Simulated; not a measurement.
# CHClGe (singlet): one geometry, many settings at distance Ge2–Cl3 = 2.389 Å, part 2 of 2

Gaussian basis; the settings change from run to run.

### Step 4. HF/cc-pVDZ

in.yaml

```yaml
crystal:
  periodic: [false, false, false]
  atoms:
    - {symbol: C, position_ang: [0.000000, -0.773181, 1.903514]}
    - {symbol: Ge, position_ang: [0.000000, 0.277718, 0.521847]}
    - {symbol: Cl, position_ang: [0.000000, -0.289939, -1.798732]}
    - {symbol: H, position_ang: [0.000000, -0.603021, 2.977330]}
basis:
  gaussian: {orbitals: cc-pVDZ}
magnetization: {spin_polarized: false}
hamiltonian: {xc: hf}
accuracy: high
output: {forces: true, orbitals: {seedname: orbitals}}
```

On the command line:

```console
$ dft run in.yaml --threads 1 --pin off --events-out ev --progress --plain --max-ram 2393MiB
```

Standard output:

```text
Functional definition: HF
  name "HF"
  cite "Fock, Z. Phys. 61, 126 (1930) doi:10.1007/BF01340294"
  parent pbe
  exchange = exact_x
  correlation = 0
1335 factors; integrals over basis functions are off by at most 4.4e-9 eV
mean field evaluation 1: about -70016.7293 eV, gradient 2.4e1 eV
mean field evaluation 2: about -70016.7622 eV, gradient 2.4e1 eV
mean field evaluation 4: about -70019.0461 eV, gradient 3.1e0 eV
mean field evaluation 8: about -70019.1634 eV, gradient 9.2e-1 eV
mean field evaluation 16: about -70019.1955 eV, gradient 1.5e-8 eV
mean field -70019.19546985 eV, -2573.1579728018 hartree, gradient 7.8e-8 eV, S^2 0.000000; 0 other end points of the search recorded, 0 dependent functions left out
the calculation of the forces begins
reference -70019.19546985 eV, -2573.1579728018 hartree; 28, 28 occupied and 36, 36 virtual orbitals, 1335 factors
Total energy: -70019.19546985 eV, -2573.1579728018 hartree
Atom 0 at     0.000000    -0.773181     1.903514 Å, force     0.000000    -0.524085     0.869090 eV/Å
Atom 1 at     0.000000     0.277718     0.521847 Å, force    -0.000000     0.690035    -3.140932 eV/Å
Atom 2 at     0.000000    -0.289939    -1.798732 Å, force    -0.000000     0.224484     2.269306 eV/Å
Atom 3 at     0.000000    -0.603021     2.977330 Å, force     0.000000    -0.390434     0.002536 eV/Å
Dipole moment:    -0.000000     0.119493     0.600115 e Å
```

Wall time 3.2 s (1 thread of Intel Xeon Platinum 8488C, shared host).

### Step 5. CCSD(T) on UHF/cc-pVDZ

Edit in.yaml of step 4 so:

```diff
@@ -9,5 +9,4 @@
   gaussian: {orbitals: cc-pVDZ}
-magnetization: {spin_polarized: false}
-hamiltonian: {xc: hf}
-accuracy: high
-output: {forces: true, orbitals: {seedname: orbitals}}
+magnetization: {spin_polarized: true, initial_magnetization: 0}
+correlation: {method: ccsd_t, electrons: outside_noble_gas}
+scf: {omitted_lower_state_checks: [cluster_reference]}
```

Launched as before.

Standard output:

```text
Functional definition: HF
  name "HF"
  cite "Fock, Z. Phys. 61, 126 (1930) doi:10.1007/BF01340294"
  parent pbe
  exchange = exact_x
  correlation = 0
these checks for a lower state are left out or cut short: cluster_reference
700 factors; integrals over basis functions are off by at most 6.9e-4 eV
mean field evaluation 1: about -70016.7557 eV, gradient 1.7e1 eV
mean field evaluation 2: about -70016.7611 eV, gradient 1.7e1 eV
mean field evaluation 4: about -70019.0465 eV, gradient 2.2e0 eV
mean field evaluation 8: about -70019.1946 eV, gradient 1.1e-1 eV
mean field evaluation 16: about -70019.3336 eV, gradient 1.1e0 eV
mean field evaluation 32: about -70018.2804 eV, gradient 1.3e1 eV
mean field evaluation 64: about -70019.5634 eV, gradient 5.9e-1 eV
mean field evaluation 96: about -70019.4939 eV, gradient 4.8e-1 eV
mean field -70020.10506236 eV, -2573.1913997100 hartree, gradient 4.1e-6 eV, S^2 1.318032; 11 other end points of the search recorded, 0 dependent functions left out
20 core orbitals not correlated: weight in the atoms' cores, before any rotation towards them, 0.998 or more for the frozen orbitals, at most 0.001 for the correlated occupied ones
reference -70020.10506236 eV, -2573.1913997100 hartree; 8, 8 occupied and 36, 36 virtual orbitals, 700 factors
second order -7.87950027 eV of doubles, -0.00000000 eV of singles
cycle   1  -8.56207139 eV  change   -6.8e-1 eV  update   1.1e-1
cycle   2  -8.96245429 eV  change   -4.0e-1 eV  update   6.2e-2
cycle   3  -9.18317035 eV  change   -2.2e-1 eV  update   5.1e-2
cycle   4  -9.32822180 eV  change   -1.5e-1 eV  update   3.5e-2
cycle   5  -9.39540205 eV  change   -6.7e-2 eV  update   2.0e-2
cycle   6  -9.44357508 eV  change   -4.8e-2 eV  update   1.3e-2
cycle   7  -9.48034210 eV  change   -3.7e-2 eV  update   8.8e-3
cycle   8  -9.48923950 eV  change   -8.9e-3 eV  update   5.7e-3
cycle   9  -9.49817945 eV  change   -8.9e-3 eV  update   3.3e-3
cycle  10  -9.50073997 eV  change   -2.6e-3 eV  update   1.5e-3
cycle  11  -9.50060107 eV  change    1.4e-4 eV  update   7.8e-4
cycle  12  -9.50123429 eV  change   -6.3e-4 eV  update   3.6e-4
cycle  13  -9.50102620 eV  change    2.1e-4 eV  update   1.5e-4
cycle  14  -9.50088826 eV  change    1.4e-4 eV  update   7.2e-5
cycle  15  -9.50076691 eV  change    1.2e-4 eV  update   3.5e-5
cycle  16  -9.50072017 eV  change    4.7e-5 eV  update   1.5e-5
cycle  17  -9.50072497 eV  change   -4.8e-6 eV  update   8.0e-6
perturbative correction -0.44542917 eV, -0.0163692202 hartree
WARN: the results are in doubt because among natural orbitals full CI differs from the method by -0.093 eV
Total energy: -70030.05121651 eV, -2573.5569141331 hartree
In doubt: among natural orbitals full CI differs from the method by -0.093 eV
Checks for a lower state left out: cluster_reference
```

Run time: 12 s. Hardware: 1 thread of Intel Xeon Platinum 8488C, shared host.

From the report: ⟨S²⟩ of the determinant 1.318 (pure singlet: 0.00); correlation -9.9462 eV; T1 0.084; largest double amplitude 0.13. The determinant is far from a pure spin state, so its energy mixes those of several spin states (harmless only where they are near-degenerate, as at dissociation). Mind the lines of doubt at the end of the log.

### Step 6. BCCD/STO-3G

Edit in.yaml of step 5 so:

```diff
@@ -8,5 +8,7 @@
 basis:
-  gaussian: {orbitals: cc-pVDZ}
+  gaussian: {orbitals: STO-3G}
 magnetization: {spin_polarized: true, initial_magnetization: 0}
-correlation: {method: ccsd_t, electrons: outside_noble_gas}
-scf: {omitted_lower_state_checks: [cluster_reference]}
+hamiltonian: {xc: {name: B3LYP}}
+correlation: {method: bccd, electrons: valence}
+accuracy: high
+scf: {lower_state_search: full}
```

Launched as before.

Standard output:

```text
Functional definition: B3LYP
  name "B3LYP"
  cite "Stephens, Devlin, Chabalowski & Frisch, J. Phys. Chem. 98, 11623 (1994) doi:10.1021/j100096a001"
  cite "Becke, Phys. Rev. A 38, 3098 (1988) doi:10.1103/PhysRevA.38.3098"
  cite "Lee, Yang & Parr, Phys. Rev. B 37, 785 (1988) doi:10.1103/PhysRevB.37.785"
  cite "Vosko, Wilk & Nusair, Can. J. Phys. 58, 1200 (1980) doi:10.1139/p80-159"
  parameter a0 = 0.2
  parameter ax = 0.72
  parameter ac = 0.81
  exchange = (1 - a0 - ax)*slater_x + ax*b88_x + a0*exact_x
  correlation = (1 - ac)*vwn_rpa_c + ac*lyp_c
510 factors; integrals over basis functions are off by at most 5.1e-9 eV
mean field evaluation 1: about -69218.4472 eV, gradient 1.1e2 eV
mean field evaluation 2: about -69218.4484 eV, gradient 1.1e2 eV
mean field evaluation 4: about -69245.3808 eV, gradient 5.6e1 eV
mean field evaluation 8: about -69289.2553 eV, gradient 7.8e0 eV
mean field evaluation 16: about -69289.6317 eV, gradient 1.6e-4 eV
mean field evaluation 32: about -69289.6325 eV, gradient 3.8e-4 eV
mean field evaluation 64: about -69289.6314 eV, gradient 3.9e-2 eV
mean field evaluation 96: about -69286.3377 eV, gradient 8.5e0 eV
mean field evaluation 128: about -69289.6317 eV, gradient 5.0e-2 eV
mean field -69289.63253131 eV, -2546.3470293257 hartree, gradient 3.6e-8 eV, S^2 0.047005; 7 other end points of the search recorded, 0 dependent functions left out
15 core orbitals not correlated: weight in the atoms' cores, before any rotation towards them, 0.999 or more for the frozen orbitals, at most 0.000 for the correlated occupied ones
reference -69228.78989210 eV, -2544.1111035754 hartree; 13, 13 occupied and 5, 5 virtual orbitals, 510 factors
second order -5.36307298 eV of doubles, -0.97825503 eV of singles
cycle   1  -5.19381057 eV  change     1.1e0 eV  update   2.0e-1
cycle   2  -5.73728790 eV  change   -5.4e-1 eV  update   1.3e-1
cycle   3  -5.97234514 eV  change   -2.4e-1 eV  update   5.5e-2
cycle   4  -6.13828606 eV  change   -1.7e-1 eV  update   3.3e-2
cycle   5  -6.18489074 eV  change   -4.7e-2 eV  update   1.5e-2
cycle   6  -6.19661903 eV  change   -1.2e-2 eV  update   9.3e-3
cycle   7  -6.19899871 eV  change   -2.4e-3 eV  update   7.4e-3
cycle   8  -6.20727095 eV  change   -8.3e-3 eV  update   6.3e-3
cycle   9  -6.21480772 eV  change   -7.5e-3 eV  update   5.1e-3
cycle  10  -6.21334397 eV  change    1.5e-3 eV  update   3.7e-3
cycle  11  -6.21104116 eV  change    2.3e-3 eV  update   2.1e-3
cycle  12  -6.20576940 eV  change    5.3e-3 eV  update   9.7e-4
cycle  13  -6.20728829 eV  change   -1.5e-3 eV  update   3.3e-4
cycle  14  -6.20650052 eV  change    7.9e-4 eV  update   1.6e-4
cycle  15  -6.20679312 eV  change   -2.9e-4 eV  update   6.3e-5
cycle  16  -6.20657068 eV  change    2.2e-4 eV  update   3.0e-5
cycle  17  -6.20669759 eV  change   -1.3e-4 eV  update   2.1e-5
cycle  18  -6.20668712 eV  change    1.0e-5 eV  update   9.9e-6
cycle  19  -6.20671474 eV  change   -2.8e-5 eV  update   5.1e-6
cycle  20  -6.20672607 eV  change   -1.1e-5 eV  update   2.3e-6
cycle  21  -6.20672883 eV  change   -2.8e-6 eV  update   1.1e-6
cycle  22  -6.20672959 eV  change   -7.6e-7 eV  update   7.7e-7
cycle  23  -6.20672973 eV  change   -1.5e-7 eV  update   5.8e-7
cycle  24  -6.20672973 eV  change    4.8e-9 eV  update   4.4e-7
cycle  25  -6.20672963 eV  change    1.0e-7 eV  update   3.3e-7
cycle  26  -6.20672974 eV  change   -1.1e-7 eV  update   2.6e-7
cycle  27  -6.20672905 eV  change    6.9e-7 eV  update   2.2e-7
cycle  28  -6.20672905 eV  change    4.3e-9 eV  update   1.5e-7
cycle  29  -6.20672889 eV  change    1.6e-7 eV  update   1.1e-7
cycle  30  -6.20672770 eV  change    1.2e-6 eV  update   2.8e-7
cycle  31  -6.20672749 eV  change    2.1e-7 eV  update   1.9e-7
cycle  32  -6.20672727 eV  change    2.2e-7 eV  update   1.2e-7
cycle  33  -6.20672724 eV  change    2.5e-8 eV  update   7.1e-8
cycle  34  -6.20672729 eV  change   -4.3e-8 eV  update   3.9e-8
cycle  35  -6.20672731 eV  change   -2.6e-8 eV  update   1.8e-8
cycle  36  -6.20672733 eV  change   -2.0e-8 eV  update   8.7e-9
cycle  37  -6.20672734 eV  change   -8.5e-9 eV  update   4.3e-9
cycle  38  -6.20672734 eV  change   -3.6e-9 eV  update   2.1e-9
cycle  39  -6.20672735 eV  change   -1.6e-9 eV  update  9.9e-10
WARN: the results are in doubt because among natural orbitals full CI differs from the method by -0.126 eV
Total energy: -69234.99661944 eV, -2544.3391965983 hartree
In doubt: among natural orbitals full CI differs from the method by -0.126 eV
```

Wall time 13 s (1 thread of Intel Xeon Platinum 8488C, shared host).

From the report: ⟨S²⟩ of the determinant 0.047 (pure singlet: 0.00); correlation -6.2067 eV; largest double amplitude 0.23. The program marks this result as in doubt; its last lines say why.

### Step 7. All runs side by side

 † marks a result that the program doubts.

```
                            level         correlated  functions  energy (eV)   time
           CCSD on UHF/def2-SVP †  outside noble gas         69  -70018.2917   41 s
           BCCD(T) on UHF/cc-pVDZ  outside noble gas         64  -70030.2395   61 s
                       HF/cc-pVDZ                            64  -70019.1955  3.2 s
         CCSD(T) on UHF/cc-pVDZ †  outside noble gas         64  -70030.0512   12 s
BCCD/STO-3G (on B3LYP orbitals) †            valence         33  -69234.9966   13 s
```

### Step 8. Outcome

What follows sums up all 2 parts.

| quantity | value |
| --- | --- |
| runs | 5 |
| quickest | HF/cc-pVDZ, 3.2 s |
| slowest | BCCD(T) on UHF/cc-pVDZ, 61 s |

In words: Total energies in different bases, with other cores or another treatment of relativity can't be set against each other. BCCD(T) on UHF/cc-pVDZ took 19 times as long as HF/cc-pVDZ; the jobs differ in more than the method.
